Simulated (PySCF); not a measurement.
# SnH2 (SMILES [H][Sn][H]) at PBE0/STO-3G

What is the energy change on altering one bond length of SnH2 at PBE0/STO-3G? The job is set up through a Python script.

The calculation is run with PySCF 2.14.0.

10 further runs of the same task are left out: 1 that didn't finish, 9 set aside as unsound or not needed.

## Step 1: The structure to begin with

The species is SnH2 (3 atoms), meant as a singlet with charge 0. As SMILES, `[H][Sn][H]`. The shape comes from GFN2-xTB, which is rough for such elements, and wasn't checked as a minimum.

Bond lengths: Sn1–H2 1.800 Å, Sn1–H3 1.800 Å. Angles: H2–Sn1–H3 87.0°.

## Step 2: A single-point energy at PBE0/STO-3G

run.py

```python
from pyscf import gto, dft

molecule = gto.M(
    atom=[
    ('Sn', (0.005160, -0.008860, -0.870070)),
    ('H', (1.236480, -0.017770, 0.442810)),
    ('H', (-1.241640, 0.026630, 0.427260)),
],
    verbose=3,
    charge=0,
    basis='sto-3g',
    max_memory=1860,
)

ks = dft.RKS(molecule)
ks.xc = 'pbe0'
ks.conv_tol = 1e-10
ks.grids.level = 5
ks.kernel()
if not ks.converged:
    ks = ks.newton().run(ks.mo_coeff, ks.mo_occ)

e_tot = ks.e_tot
print(f'total energy: {e_tot:.8f} hartree')
```

Launch:

```bash
$ OMP_NUM_THREADS=1 python run.py
```

Standard output:

```text
converged SCF energy = -5966.14690173416
total energy: -5966.14690173 hartree
```

It took 1.2 s on 1 thread of AMD EPYC 9R45 (Zen 5), shared host; peak memory 0.22 GiB.

## Step 3: The distorted shape

run.py

```python
from pyscf import gto, dft

mol = gto.M(
    atom=[
    ('Sn', (-0.241131, -0.007078, -1.132675)),
    ('H', (1.236480, -0.017770, 0.442810)),
    ('H', (-1.487931, 0.028412, 0.164655)),
],
    verbose=4,
    basis='sto-3g',
    max_memory=1860,
)

mf = dft.RKS(mol, xc='pbe0')
mf.grids.level = 5
mf.conv_tol = 1e-10
mf.kernel()
if not mf.converged:
    mf = mf.newton().run(mf.mo_coeff, mf.mo_occ)

energy = mf.e_tot
print(f'total energy: {energy:.8f} hartree')
```

Launch:

```bash
$ OMP_NUM_THREADS=1 python run.py
```

Standard output:

```text
PySCF version 2.14.0

[INPUT] num. atoms = 3
[INPUT] num. electrons = 52
[INPUT] charge = 0
[INPUT] spin (= nelec alpha-beta = 2S) = 0
[INPUT] symmetry False subgroup None
[INPUT] Mole.unit = angstrom
[INPUT] Symbol           X                Y                Z      unit          X                Y                Z       unit  Magmom
[INPUT]  1 Sn    -0.241131000000  -0.007078000000  -1.132675000000 AA   -0.455671550142  -0.013375481510  -2.140445538142 Bohr   0.0
[INPUT]  2 H      1.236480000000  -0.017770000000   0.442810000000 AA    2.336608558502  -0.033580433234   0.836789625219 Bohr   0.0
[INPUT]  3 H     -1.487931000000   0.028412000000   0.164655000000 AA   -2.811782082250   0.053690898651   0.311152855040 Bohr   0.0

nuclear repulsion = 27.1446845024384
number of shells = 13
number of NR pGTOs = 87
number of NR cGTOs = 29
basis = sto-3g
ecp = {}

******** <class 'pyscf.dft.rks.RKS'> ********
method = RKS
initial guess = minao
damping factor = 0
level_shift factor = 0
DIIS = <class 'pyscf.scf.diis.CDIIS'>
diis_start_cycle = 1
diis_space = 8
diis_damp = 0
SCF conv_tol = 1e-10
SCF conv_tol_grad = None
SCF max_cycles = 50
direct_scf = True
direct_scf_tol = 1e-13
XC library pyscf.dft.libxc version 7.0.0
    S. Lehtola, C. Steigemann, M. J.T. Oliveira, and M. A.L. Marques.,  SoftwareX 7, 1–5 (2018)
XC functionals = pbe0
radial grids:
    Treutler-Ahlrichs [JCP 102, 346 (1995); DOI:10.1063/1.469408] (M4) radial grids

becke partition: Becke, JCP 88, 2547 (1988); DOI:10.1063/1.454033
pruning grids: <function nwchem_prune>
grids dens level: 5
symmetrized grids: False
atomic radii adjust function: <function treutler_atomic_radii_adjust>
small_rho_cutoff = 0
Set gradient conv threshold to 1e-05
Initial guess from minao.
tot grids = 94088
init E= -5949.44485012881
  HOMO = -0.491152816315137  LUMO = -0.407441528719358  gap/eV = 2.27790
cycle= 1 E= -5966.04665365762  delta_E= -16.6  |g|= 0.349  |ddm|= 1.99
  HOMO = -0.0833742999857602  LUMO = 0.0640820856376625  gap/eV = 4.01249
cycle= 2 E= -5966.06173437719  delta_E= -0.0151  |g|= 0.247  |ddm|= 1.33
  HOMO = -0.116412701977131  LUMO = 0.0136980797242362  gap/eV = 3.54049
cycle= 3 E= -5966.10618114123  delta_E= -0.0444  |g|= 0.045  |ddm|= 0.789
  HOMO = -0.117068587895155  LUMO = 0.0169870005966847  gap/eV = 3.64784
cycle= 4 E= -5966.10761950669  delta_E= -0.00144  |g|= 0.00684  |ddm|= 0.126
  HOMO = -0.116624588310113  LUMO = 0.0172325952037334  gap/eV = 3.64244
cycle= 5 E= -5966.10765100189  delta_E= -3.15e-05  |g|= 0.000734  |ddm|= 0.021
  HOMO = -0.116704726416727  LUMO = 0.0172033828606486  gap/eV = 3.64383
cycle= 6 E= -5966.10765141849  delta_E= -4.17e-07  |g|= 2.96e-05  |ddm|= 0.00221
  HOMO = -0.116702399535639  LUMO = 0.0172028502966462  gap/eV = 3.64375
cycle= 7 E= -5966.10765141919  delta_E= -7.06e-10  |g|= 8.96e-07  |ddm|= 8.86e-05
  HOMO = -0.116702376561941  LUMO = 0.0172027500977486  gap/eV = 3.64374
cycle= 8 E= -5966.10765141918  delta_E= 1.27e-11  |g|= 1.94e-07  |ddm|= 3.3e-06
  HOMO = -0.11670238136783  LUMO = 0.0172027924288075  gap/eV = 3.64375
Extra cycle  E= -5966.10765141919  delta_E= -1e-11  |g|= 1.8e-07  |ddm|= 9.19e-07
converged SCF energy = -5966.10765141919
total energy: -5966.10765142 hartree
```

Run time: 1.2 s. Hardware: 1 thread of AMD EPYC 9R45 (Zen 5), shared host; peak memory 0.22 GiB.

## Step 4: What came out

Level: PBE0/STO-3G.

```
                                                          quantity           value
                                         first shape: total energy  -5966.14690 Eh
                                        first shape: dipole moment          0.14 D
                                          first shape: HOMO energy        -3.09 eV
                                          first shape: LUMO energy         0.57 eV
                                        first shape: HOMO–LUMO gap         3.65 eV
                                     distorted shape: total energy  -5966.10765 Eh
                                    distorted shape: dipole moment          0.64 D
                                      distorted shape: HOMO energy        -3.18 eV
                                      distorted shape: LUMO energy         0.47 eV
                                    distorted shape: HOMO–LUMO gap         3.64 eV
energy change with the Sn1–H2 bond stretched from 1.800 to 2.160 Å        1.068 eV
```

What this shows: With the Sn1–H2 bond stretched from 1.800 to 2.160 Å the energy rises by 1.07 eV (103 kJ/mol). The first shape isn't relaxed at this level, so the change isn't measured from a minimum. The minimal basis adds a large error of its own. Mulliken charges (first shape) run from -0.18 on H2 to +0.36 on Sn1. Relativity is left out (first shape) although the molecule holds a heavy atom. Mulliken charges (distorted shape) run from -0.19 on H2 to +0.37 on Sn1. Relativity is left out (distorted shape) although the molecule holds a heavy atom.
